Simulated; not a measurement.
# AlH7O4Si: one molecule under many settings

How do the results and run time of AlH7O4Si respond when the settings are drawn wide?

The runs use an electronic-structure code, Gaussian basis; the settings change from run to run.

## (1) The geometry

The structure was relaxed beforehand with PBE0-D4 in a triple-zeta def2 set.

SMILES `[OH][Al-]([OH])([OH])[OH+][SiH3]`, 13 atoms, charge 0, spin multiplicity 1.

Atoms are counted from 1 here; the program's logs count them from 0.

Bond lengths: O1–Al2 1.782 Å, O1–H7 0.957 Å, Al2–O3 1.702 Å, Al2–O4 1.705 Å, Al2–O5 1.859 Å, O3–H8 0.954 Å, O4–H9 0.954 Å, O5–Si6 1.758 Å, O5–H10 0.958 Å, Si6–H11 1.478 Å, Si6–H12 1.483 Å, Si6–H13 1.511 Å. Angles: Al2–O1–H7 121.6°, O1–Al2–O3 119.6°, O1–Al2–O4 109.1°, O1–Al2–O5 79.1°, O3–Al2–O4 122.2°, O3–Al2–O5 103.9°, O4–Al2–O5 114.7°, Al2–O3–H8 124.2°, Al2–O4–H9 123.3°, Al2–O5–Si6 108.4°, Al2–O5–H10 133.3°, Si6–O5–H10 117.3°, O5–Si6–H11 117.4°, O5–Si6–H12 118.4°, O5–Si6–H13 92.0°, H11–Si6–H12 117.9°, H11–Si6–H13 102.0°, H12–Si6–H13 101.2°.

## (2) r2SCAN/def2-SVPD

This run has charge +1, multiplicity 2, restricted open-shell orbitals, atoms shaken by 0.08 Å.

in.yaml

```yaml
crystal:
  periodic: [false, false, false]
  atoms:
    - {symbol: O, position_ang: [-0.776797, -0.241818, -1.040577]}
    - {symbol: Al, position_ang: [-0.090506, -1.013082, 0.496550]}
    - {symbol: O, position_ang: [1.095965, -2.304004, 0.552616]}
    - {symbol: O, position_ang: [-1.463295, -0.904791, 1.648394]}
    - {symbol: O, position_ang: [0.874276, 0.621611, 0.401564]}
    - {symbol: Si, position_ang: [0.408650, 1.597425, -0.928707]}
    - {symbol: H, position_ang: [-1.835446, -0.203487, -1.030270]}
    - {symbol: H, position_ang: [0.912634, -3.126892, 0.567276]}
    - {symbol: H, position_ang: [-1.163072, -1.511043, 2.444114]}
    - {symbol: H, position_ang: [1.517286, 0.987309, 0.946651]}
    - {symbol: H, position_ang: [0.716872, 0.944641, -2.331307]}
    - {symbol: H, position_ang: [-1.022481, 2.177783, -0.936291]}
    - {symbol: H, position_ang: [1.185808, 2.859050, -0.708945]}
basis:
  gaussian: {orbitals: def2-SVPD}
total_charge: 1
magnetization: {spin_polarized: false, initial_magnetization: 1}
hamiltonian: {xc: {name: r2SCAN}}
```

Started as:

```sh
dft run in.yaml --threads 4 --pin off --events-out ev --progress --plain --max-ram 11315MiB
```

What it wrote:

```text
Functional definition: r2SCAN
  name "r2SCAN"
  cite "Furness, Kaplan, Ning, Perdew & Sun, J. Phys. Chem. Lett. 11, 8208 (2020) doi:10.1021/acs.jpclett.0c02405"
  cite "Furness, Kaplan, Ning, Perdew & Sun, J. Phys. Chem. Lett. 11, 9248 (2020) doi:10.1021/acs.jpclett.0c03077"
  parent r2scan
  parameter k0 = 0.174
  parameter k1 = 0.065
  parameter a1 = 4.9479
  exchange = r2scan_x(k0 = k0, k1 = k1, a1 = a1)
  correlation = r2scan_c
1645 factors; their error is unknown
mean field evaluation 1: about -22721.5156 eV, gradient 1.4e2 eV
mean field evaluation 2: about -22314.3092 eV, gradient 3.4e2 eV
mean field evaluation 4: about -22747.0001 eV, gradient 5.4e1 eV
mean field evaluation 8: about -22751.9443 eV, gradient 3.7e1 eV
mean field evaluation 16: about -22721.5256 eV, gradient 1.4e2 eV
mean field evaluation 32: about -22753.5646 eV, gradient 1.7e1 eV
mean field evaluation 64: about -22756.3652 eV, gradient 1.2e-4 eV
mean field evaluation 96: about -22677.2348 eV, gradient 1.1e2 eV
mean field -22756.54539229 eV, -836.2876182263 hartree, gradient 3.9e-5 eV, S^2 0.750000; 8 other end points of the search recorded, 0 dependent functions left out
reference -22756.54541787 eV, -836.2876191664 hartree; 33, 32 occupied and 163, 164 virtual orbitals, 1645 factors
Total energy: -22756.54541787 eV, -836.2876191664 hartree
```

Wall time 41 s (4 threads of Arm Neoverse V2, shared host); peak memory 0.79 GiB.

## (3) PBEsol/aug-cc-pVTZ

Set apart from the defaults: atoms shaken by 0.15 Å, D3(BJ) dispersion, the search for lower states set to light.

in.yaml

```yaml
crystal:
  periodic: [false, false, false]
  atoms:
    - {symbol: O, position_ang: [-0.862808, -0.562621, -1.111492]}
    - {symbol: Al, position_ang: [-0.228747, -0.691663, 0.337710]}
    - {symbol: O, position_ang: [1.349798, -2.203975, 0.493352]}
    - {symbol: O, position_ang: [-1.517873, -0.813199, 1.759294]}
    - {symbol: O, position_ang: [0.775064, 0.575221, 0.361447]}
    - {symbol: Si, position_ang: [0.138735, 1.312975, -1.095577]}
    - {symbol: H, position_ang: [-1.510286, -0.045696, -1.569369]}
    - {symbol: H, position_ang: [0.823857, -3.105468, 0.543948]}
    - {symbol: H, position_ang: [-1.687434, -1.403273, 2.497877]}
    - {symbol: H, position_ang: [1.698526, 0.587370, 0.869537]}
    - {symbol: H, position_ang: [0.693676, 1.284281, -2.184113]}
    - {symbol: H, position_ang: [-1.154182, 2.159968, -0.925669]}
    - {symbol: H, position_ang: [1.287955, 2.479424, -0.821100]}
basis:
  gaussian: {orbitals: aug-cc-pVTZ}
hamiltonian: {xc: {name: PBEsol}, dispersion: d3bj}
scf: {lower_state_search: light}
output: {forces: true}
```

Launched as before.

What it wrote:

```text
Functional definition: PBEsol
  name "PBEsol"
  cite "Perdew et al., Phys. Rev. Lett. 100, 136406 (2008) doi:10.1103/PhysRevLett.100.136406"
  cite "Perdew, Burke & Ernzerhof, Phys. Rev. Lett. 77, 3865 (1996) doi:10.1103/PhysRevLett.77.3865"
  parent pbesol
  exchange = pbesol_x
  correlation = pbesol_c
2010 factors; their error is unknown
mean field evaluation 1: about -22684.9775 eV, gradient 1.2e2 eV
mean field evaluation 2: about -22408.0912 eV, gradient 2.9e2 eV
mean field evaluation 4: about -22708.1316 eV, gradient 2.3e1 eV
mean field evaluation 8: about -22709.7511 eV, gradient 1.3e0 eV
mean field evaluation 16: about -22709.7187 eV, gradient 3.1e-3 eV
mean field -22709.71869901 eV, -834.5667689885 hartree, gradient 5.5e-5 eV, S^2 0.000000; 0 other end points of the search recorded, 0 dependent functions left out
the calculation of the forces begins
reference -22709.71877997 eV, -834.5667719635 hartree; 33, 33 occupied and 412, 412 virtual orbitals, 2010 factors
Total energy: -22709.83963370 eV, -834.5712132565 hartree
Atom 0 at    -0.862808    -0.562621    -1.111492 Å, force    -0.690932     1.452072    -4.197102 eV/Å
Atom 1 at    -0.228747    -0.691663     0.337710 Å, force    -0.875190    -9.586125     9.039371 eV/Å
Atom 2 at     1.349798    -2.203975     0.493352 Å, force    -3.761782     0.022016    -0.244162 eV/Å
Atom 3 at    -1.517873    -0.813199     1.759294 Å, force     1.629186     0.998361    -2.676959 eV/Å
Atom 4 at     0.775064     0.575221     0.361447 Å, force     4.437559     2.704545     1.643413 eV/Å
Atom 5 at     0.138735     1.312975    -1.095577 Å, force    -1.054135     4.934808     6.995761 eV/Å
Atom 6 at    -1.510286    -0.045696    -1.569369 Å, force    -1.521464    -0.090017    -0.607403 eV/Å
Atom 7 at     0.823857    -3.105468     0.543948 Å, force     1.406430     2.339875    -0.073129 eV/Å
Atom 8 at    -1.687434    -1.403273     2.497877 Å, force     0.415986    -0.332793    -0.010199 eV/Å
Atom 9 at     1.698526     0.587370     0.869537 Å, force    -2.503239     0.342378    -1.781769 eV/Å
Atom 10 at     0.693676     1.284281    -2.184113 Å, force     3.147779    -1.525169    -8.117099 eV/Å
Atom 11 at    -1.154182     2.159968    -0.925669 Å, force     0.570530    -0.947182    -0.021644 eV/Å
Atom 12 at     1.287955     2.479424    -0.821100 Å, force    -1.200728    -0.312768     0.050921 eV/Å
Dipole moment:    -0.275849     0.430914    -0.356415 e Å
```

Run time: 8.5 s. Hardware: 4 threads of Arm Neoverse V2, shared host; peak memory 1.1 GiB.

Largest force 13.205 eV/Å, dipole 3.00 D.

## (4) r2SCANh/6-31G

Options: D4 dispersion, relativity set to none.

in.yaml

```yaml
crystal:
  periodic: [false, false, false]
  atoms:
    - {symbol: O, position_ang: [-0.809925, -0.244048, -0.987390]}
    - {symbol: Al, position_ang: [-0.171013, -0.954609, 0.516318]}
    - {symbol: O, position_ang: [1.015766, -2.171936, 0.432901]}
    - {symbol: O, position_ang: [-1.403608, -0.968446, 1.693896]}
    - {symbol: O, position_ang: [0.804860, 0.625339, 0.430582]}
    - {symbol: Si, position_ang: [0.285561, 1.520875, -0.990627]}
    - {symbol: H, position_ang: [-1.750120, -0.136488, -1.131795]}
    - {symbol: H, position_ang: [0.847786, -3.095879, 0.598458]}
    - {symbol: H, position_ang: [-1.359210, -1.489872, 2.491555]}
    - {symbol: H, position_ang: [1.582231, 0.943512, 0.891361]}
    - {symbol: H, position_ang: [0.793534, 1.067839, -2.302935]}
    - {symbol: H, position_ang: [-1.032167, 2.200866, -0.954625]}
    - {symbol: H, position_ang: [1.216605, 2.668151, -0.672799]}
basis:
  gaussian: {orbitals: 6-31G}
hamiltonian: {xc: {name: r2SCANh}, dispersion: d4, pseudopotentials: {relativity: none}}
output: {forces: true}
```

The command is unchanged.

What it wrote:

```text
Functional definition: r2SCANh
  name "r2SCANh"
  cite "Bursch, Neugebauer, Ehlert & Grimme, J. Chem. Phys. 156, 134105 (2022) doi:10.1063/5.0086040"
  cite "Furness, Kaplan, Ning, Perdew & Sun, J. Phys. Chem. Lett. 11, 8208 (2020) doi:10.1021/acs.jpclett.0c02405"
  cite "Furness, Kaplan, Ning, Perdew & Sun, J. Phys. Chem. Lett. 11, 9248 (2020) doi:10.1021/acs.jpclett.0c03077"
  parent r2scan
  parameter a = 0.1
  parameter k0 = 0.174
  parameter k1 = 0.065
  parameter a1 = 4.9479
  exchange = (1 - a)*r2scan_x(k0 = k0, k1 = k1, a1 = a1) + a*exact_x
  correlation = r2scan_c
802 factors; integrals over basis functions are off by at most 3.0e-4 eV
mean field evaluation 1: about -22756.2518 eV, gradient 9.4e1 eV
mean field evaluation 2: about -22732.1739 eV, gradient 1.5e2 eV
mean field evaluation 4: about -22771.4247 eV, gradient 4.6e0 eV
mean field evaluation 8: about -22771.5440 eV, gradient 1.4e-1 eV
mean field evaluation 16: about -22771.5440 eV, gradient 7.9e-5 eV
mean field -22771.54401614 eV, -836.8388074864 hartree, gradient 7.9e-5 eV, S^2 0.000000; 0 other end points of the search recorded, 0 dependent functions left out
the calculation of the forces begins
reference -22771.54403163 eV, -836.8388080556 hartree; 33, 33 occupied and 43, 43 virtual orbitals, 802 factors
Total energy: -22771.62304454 eV, -836.8417117265 hartree
Atom 0 at    -0.809925    -0.244048    -0.987390 Å, force    -0.177552     0.191182     0.233131 eV/Å
Atom 1 at    -0.171013    -0.954609     0.516318 Å, force     0.498359     0.818962    -0.587982 eV/Å
Atom 2 at     1.015766    -2.171936     0.432901 Å, force     0.249801    -0.459975     0.203833 eV/Å
Atom 3 at    -1.403608    -0.968446     1.693896 Å, force    -0.317794    -0.167593     0.346180 eV/Å
Atom 4 at     0.804860     0.625339     0.430582 Å, force     0.256881    -0.711560     0.836022 eV/Å
Atom 5 at     0.285561     1.520875    -0.990627 Å, force    -0.247472     0.821349    -1.349884 eV/Å
Atom 6 at    -1.750120    -0.136488    -1.131795 Å, force    -0.475281    -0.084974    -0.422721 eV/Å
Atom 7 at     0.847786    -3.095879     0.598458 Å, force     0.372863    -0.647851    -0.072371 eV/Å
Atom 8 at    -1.359210    -1.489872     2.491555 Å, force    -0.425152    -0.090492     0.629717 eV/Å
Atom 9 at     1.582231     0.943512     0.891361 Å, force     0.261109    -0.027154     0.358924 eV/Å
Atom 10 at     0.793534     1.067839    -2.302935 Å, force     0.066884    -0.036258    -0.279029 eV/Å
Atom 11 at    -1.032167     2.200866    -0.954625 Å, force    -0.279899     0.143646    -0.019422 eV/Å
Atom 12 at     1.216605     2.668151    -0.672799 Å, force     0.217251     0.250718     0.123602 eV/Å
Dipole moment:    -0.046103    -0.155818     0.355649 e Å
```

Run time: 2.5 s. Hardware: 4 threads of Arm Neoverse V2, shared host.

Largest force 1.599 eV/Å, dipole 1.88 D.

## (5) SVWN5/def2-TZVPD

Set apart from the defaults: high accuracy, the search for lower states set to light.

in.yaml, as its differences from that of step 4:

```diff
@@ -17,4 +17,6 @@
 basis:
-  gaussian: {orbitals: 6-31G}
-hamiltonian: {xc: {name: r2SCANh}, dispersion: d4, pseudopotentials: {relativity: none}}
+  gaussian: {orbitals: def2-TZVPD}
+hamiltonian: {xc: {name: SVWN5}}
+accuracy: high
+scf: {lower_state_search: light}
 output: {forces: true}
```

The command is unchanged.

What it wrote:

```text
Functional definition: SVWN5
  name "SVWN5"
  cite "Dirac, Proc. Camb. Phil. Soc. 26, 376 (1930) doi:10.1017/S0305004100016108"
  cite "Slater, Phys. Rev. 81, 385 (1951) doi:10.1103/PhysRev.81.385"
  cite "Vosko, Wilk & Nusair, Can. J. Phys. 58, 1200 (1980) doi:10.1139/p80-159"
  exchange = slater_x
  correlation = vwn5_c
5128 factors; integrals over basis functions are off by at most 4.8e-9 eV
mean field evaluation 1: about -22644.5382 eV, gradient 1.2e2 eV
mean field evaluation 2: about -22477.6612 eV, gradient 2.8e2 eV
mean field evaluation 4: about -22667.0222 eV, gradient 3.2e1 eV
mean field evaluation 8: about -22668.5753 eV, gradient 1.0e0 eV
mean field evaluation 16: about -22668.5737 eV, gradient 6.6e-4 eV
mean field -22668.57369264 eV, -833.0547178935 hartree, gradient 7.0e-8 eV, S^2 0.000000; 0 other end points of the search recorded, 0 dependent functions left out
the calculation of the forces begins
reference -22668.57369906 eV, -833.0547181293 hartree; 33, 33 occupied and 276, 276 virtual orbitals, 5128 factors
Total energy: -22668.57369906 eV, -833.0547181293 hartree
Atom 0 at    -0.809925    -0.244048    -0.987390 Å, force     0.799632    -0.046005     0.261993 eV/Å
Atom 1 at    -0.171013    -0.954609     0.516318 Å, force     0.031160     0.106973    -0.054581 eV/Å
Atom 2 at     1.015766    -2.171936     0.432901 Å, force     0.017511     0.773294    -0.119770 eV/Å
Atom 3 at    -1.403608    -0.968446     1.693896 Å, force     0.079241     0.388132    -0.667964 eV/Å
Atom 4 at     0.804860     0.625339     0.430582 Å, force    -0.686028    -0.379705    -0.406872 eV/Å
Atom 5 at     0.285561     1.520875    -0.990627 Å, force    -0.031957    -0.236301     0.158844 eV/Å
Atom 6 at    -1.750120    -0.136488    -1.131795 Å, force    -0.681488     0.101876    -0.118712 eV/Å
Atom 7 at     0.847786    -3.095879     0.598458 Å, force    -0.088895    -0.671088     0.120600 eV/Å
Atom 8 at    -1.359210    -1.489872     2.491555 Å, force     0.003341    -0.372799     0.581852 eV/Å
Atom 9 at     1.582231     0.943512     0.891361 Å, force     0.580681     0.255134     0.336971 eV/Å
Atom 10 at     0.793534     1.067839    -2.302935 Å, force     0.047231    -0.072926    -0.164506 eV/Å
Atom 11 at    -1.032167     2.200866    -0.954625 Å, force    -0.172753     0.062886     0.002014 eV/Å
Atom 12 at     1.216605     2.668151    -0.672799 Å, force     0.102323     0.090530     0.070132 eV/Å
Dipole moment:    -0.023026    -0.127698     0.256227 e Å
```

Wall time 23 s (4 threads of Arm Neoverse V2, shared host); peak memory 2.9 GiB.

Largest force 0.883 eV/Å, dipole 1.38 D.

## (6) r2SCAN0/aug-cc-pVTZ

This run has unrestricted orbitals, the search for lower states set to off.

in.yaml, as its differences from that of step 5:

```diff
@@ -17,6 +17,5 @@
 basis:
-  gaussian: {orbitals: def2-TZVPD}
-hamiltonian: {xc: {name: SVWN5}}
-accuracy: high
-scf: {lower_state_search: light}
-output: {forces: true}
+  gaussian: {orbitals: aug-cc-pVTZ}
+magnetization: {spin_polarized: true, initial_magnetization: 0}
+hamiltonian: {xc: {name: r2SCAN0}}
+scf: {lower_state_search: off}
```

The command is unchanged.

What it wrote:

```text
Functional definition: r2SCAN0
  name "r2SCAN0"
  cite "Bursch, Neugebauer, Ehlert & Grimme, J. Chem. Phys. 156, 134105 (2022) doi:10.1063/5.0086040"
  cite "Furness, Kaplan, Ning, Perdew & Sun, J. Phys. Chem. Lett. 11, 8208 (2020) doi:10.1021/acs.jpclett.0c02405"
  cite "Furness, Kaplan, Ning, Perdew & Sun, J. Phys. Chem. Lett. 11, 9248 (2020) doi:10.1021/acs.jpclett.0c03077"
  parent r2scan
  parameter a = 0.25
  parameter k0 = 0.174
  parameter k1 = 0.065
  parameter a1 = 4.9479
  exchange = (1 - a)*r2scan_x(k0 = k0, k1 = k1, a1 = a1) + a*exact_x
  correlation = r2scan_c
these checks for a lower state are left out or cut short: stability, starts, cluster_reference, orbital_swaps, neighbouring_geometries, increment
2033 factors; their error is unknown
mean field evaluation 1: about -22764.6005 eV, gradient 7.2e1 eV
mean field evaluation 2: about -22744.0195 eV, gradient 1.0e2 eV
mean field evaluation 4: about -22780.6002 eV, gradient 2.9e0 eV
mean field evaluation 8: about -22780.6278 eV, gradient 2.8e-2 eV
mean field evaluation 16: about -22780.6814 eV, gradient 3.8e-5 eV
mean field -22780.68143835 eV, -837.1746015589 hartree, gradient 2.0e-6 eV, S^2 0.000000; 0 other end points of the search recorded, 0 dependent functions left out
reference -22780.68146144 eV, -837.1746024073 hartree; 33, 33 occupied and 412, 412 virtual orbitals, 2033 factors
Total energy: -22780.68146144 eV, -837.1746024073 hartree
Checks for a lower state left out: stability, starts, cluster_reference, orbital_swaps, neighbouring_geometries, increment
```

Wall time 25 s (4 threads of Arm Neoverse V2, shared host); peak memory 2.8 GiB.

⟨S²⟩ 0.000.

## (7) HF/def2-SVPD

Set apart from the defaults: atoms shaken by 0.08 Å.

in.yaml

```yaml
crystal:
  periodic: [false, false, false]
  atoms:
    - {symbol: O, position_ang: [-0.909526, -0.144383, -0.957554]}
    - {symbol: Al, position_ang: [-0.234211, -0.923955, 0.452841]}
    - {symbol: O, position_ang: [1.178896, -2.150395, 0.376893]}
    - {symbol: O, position_ang: [-1.440355, -0.907688, 1.889485]}
    - {symbol: O, position_ang: [0.666704, 0.618112, 0.398769]}
    - {symbol: Si, position_ang: [0.335872, 1.416166, -0.997333]}
    - {symbol: H, position_ang: [-1.578198, -0.195231, -1.149879]}
    - {symbol: H, position_ang: [0.866533, -3.167943, 0.593835]}
    - {symbol: H, position_ang: [-1.493880, -1.471374, 2.495692]}
    - {symbol: H, position_ang: [1.500125, 0.985294, 0.898806]}
    - {symbol: H, position_ang: [0.724981, 1.018478, -2.332677]}
    - {symbol: H, position_ang: [-1.094816, 2.347732, -0.976224]}
    - {symbol: H, position_ang: [1.172800, 2.652749, -0.643945]}
basis:
  gaussian: {orbitals: def2-SVPD}
hamiltonian: {xc: {name: HF}}
```

Same command.

What it wrote:

```text
Functional definition: HF
  name "HF"
  cite "Fock, Z. Phys. 61, 126 (1930) doi:10.1007/BF01340294"
  parent pbe
  exchange = exact_x
  correlation = 0
1830 factors; their error is unknown
mean field evaluation 1: about -22686.0088 eV, gradient 6.6e1 eV
mean field evaluation 2: about -22690.9055 eV, gradient 4.2e1 eV
mean field evaluation 4: about -22693.9260 eV, gradient 1.8e0 eV
mean field evaluation 8: about -22693.9335 eV, gradient 4.6e-2 eV
mean field -22694.70360292 eV, -834.0149743847 hartree, gradient 1.4e-5 eV, S^2 0.000000; 0 other end points of the search recorded, 0 dependent functions left out
reference -22694.70360292 eV, -834.0149743847 hartree; 33, 33 occupied and 163, 163 virtual orbitals, 1830 factors
Total energy: -22694.70360292 eV, -834.0149743847 hartree
```

Run time: 0.9 s. Hardware: 4 threads of Arm Neoverse V2, shared host; peak memory 0.46 GiB.

## (8) PBE/aug-cc-pVTZ

Options: unrestricted orbitals, atoms shaken by 0.08 Å, high accuracy, the search for lower states set to light.

in.yaml

```yaml
crystal:
  periodic: [false, false, false]
  atoms:
    - {symbol: O, position_ang: [-0.907767, -0.295901, -0.972128]}
    - {symbol: Al, position_ang: [-0.009927, -0.905770, 0.560351]}
    - {symbol: O, position_ang: [0.984356, -2.194229, 0.355904]}
    - {symbol: O, position_ang: [-1.357241, -0.986693, 1.637073]}
    - {symbol: O, position_ang: [0.698301, 0.657557, 0.552858]}
    - {symbol: Si, position_ang: [0.333207, 1.637302, -1.027362]}
    - {symbol: H, position_ang: [-1.715606, -0.128209, -1.106205]}
    - {symbol: H, position_ang: [0.850588, -3.016281, 0.575437]}
    - {symbol: H, position_ang: [-1.364994, -1.491682, 2.467063]}
    - {symbol: H, position_ang: [1.572276, 1.047950, 0.958982]}
    - {symbol: H, position_ang: [0.704726, 1.077167, -2.159683]}
    - {symbol: H, position_ang: [-0.936841, 2.244914, -0.956155]}
    - {symbol: H, position_ang: [1.227630, 2.730447, -0.717128]}
basis:
  gaussian: {orbitals: aug-cc-pVTZ}
magnetization: {spin_polarized: true, initial_magnetization: 0}
hamiltonian: {xc: {name: PBE}}
accuracy: high
scf: {lower_state_search: light}
output: {forces: true}
```

Launched as before.

What it wrote:

```text
Functional definition: PBE
  name "PBE"
  cite "Perdew, Burke & Ernzerhof, Phys. Rev. Lett. 77, 3865 (1996) doi:10.1103/PhysRevLett.77.3865"
  parent pbe
  parameter kappa = 0.804
  parameter beta = 0.06672455060314922
  exchange = pbe_x(kappa = kappa, mu = beta*pi^2/3)
  correlation = pbe_c(beta = beta)
6891 factors; integrals over basis functions are off by at most 4.6e-9 eV
mean field evaluation 1: about -22740.7936 eV, gradient 9.4e1 eV
mean field evaluation 2: about -22385.1503 eV, gradient 2.4e2 eV
mean field evaluation 4: about -22764.9769 eV, gradient 3.3e1 eV
mean field evaluation 8: about -22768.3314 eV, gradient 5.6e-1 eV
mean field evaluation 16: about -22768.3320 eV, gradient 5.2e-4 eV
mean field -22768.33199009 eV, -836.7207677059 hartree, gradient 3.1e-8 eV, S^2 0.000000; 0 other end points of the search recorded, 0 dependent functions left out
the calculation of the forces begins
reference -22768.33199996 eV, -836.7207680690 hartree; 33, 33 occupied and 412, 412 virtual orbitals, 6891 factors
Total energy: -22768.33199996 eV, -836.7207680690 hartree
Atom 0 at    -0.907767    -0.295901    -0.972128 Å, force    11.217672    -1.800681     1.869170 eV/Å
Atom 1 at    -0.009927    -0.905770     0.560351 Å, force    -4.073990    -0.439953    -0.921859 eV/Å
Atom 2 at     0.984356    -2.194229     0.355904 Å, force     2.842510     5.470292    -2.048816 eV/Å
Atom 3 at    -1.357241    -0.986693     1.637073 Å, force    -0.136136    -0.258243     1.003440 eV/Å
Atom 4 at     0.698301     0.657557     0.552858 Å, force     3.924232     4.188287    -0.027725 eV/Å
Atom 5 at     0.333207     1.637302    -1.027362 Å, force    -1.373478    -0.688970     4.099230 eV/Å
Atom 6 at    -1.715606    -0.128209    -1.106205 Å, force   -10.091904     1.879175    -1.353844 eV/Å
Atom 7 at     0.850588    -3.016281     0.575437 Å, force    -1.056615    -7.071682     1.840724 eV/Å
Atom 8 at    -1.364994    -1.491682     2.467063 Å, force     0.007328     0.194191    -0.313837 eV/Å
Atom 9 at     1.572276     1.047950     0.958982 Å, force    -2.214465    -1.181904    -0.807756 eV/Å
Atom 10 at     0.704726     1.077167    -2.159683 Å, force     1.466818    -1.741236    -3.740086 eV/Å
Atom 11 at    -0.936841     2.244914    -0.956155 Å, force    -1.499468     0.740004    -0.002501 eV/Å
Atom 12 at     1.227630     2.730447    -0.717128 Å, force     0.987497     0.710719     0.403859 eV/Å
Dipole moment:     0.395274     0.328256     0.192365 e Å
```

Wall time 80 s (4 threads of Arm Neoverse V2, shared host); peak memory 7.8 GiB.

Largest force 11.514 eV/Å, dipole 2.64 D, ⟨S²⟩ 0.000.

[end of part 1 of 2]
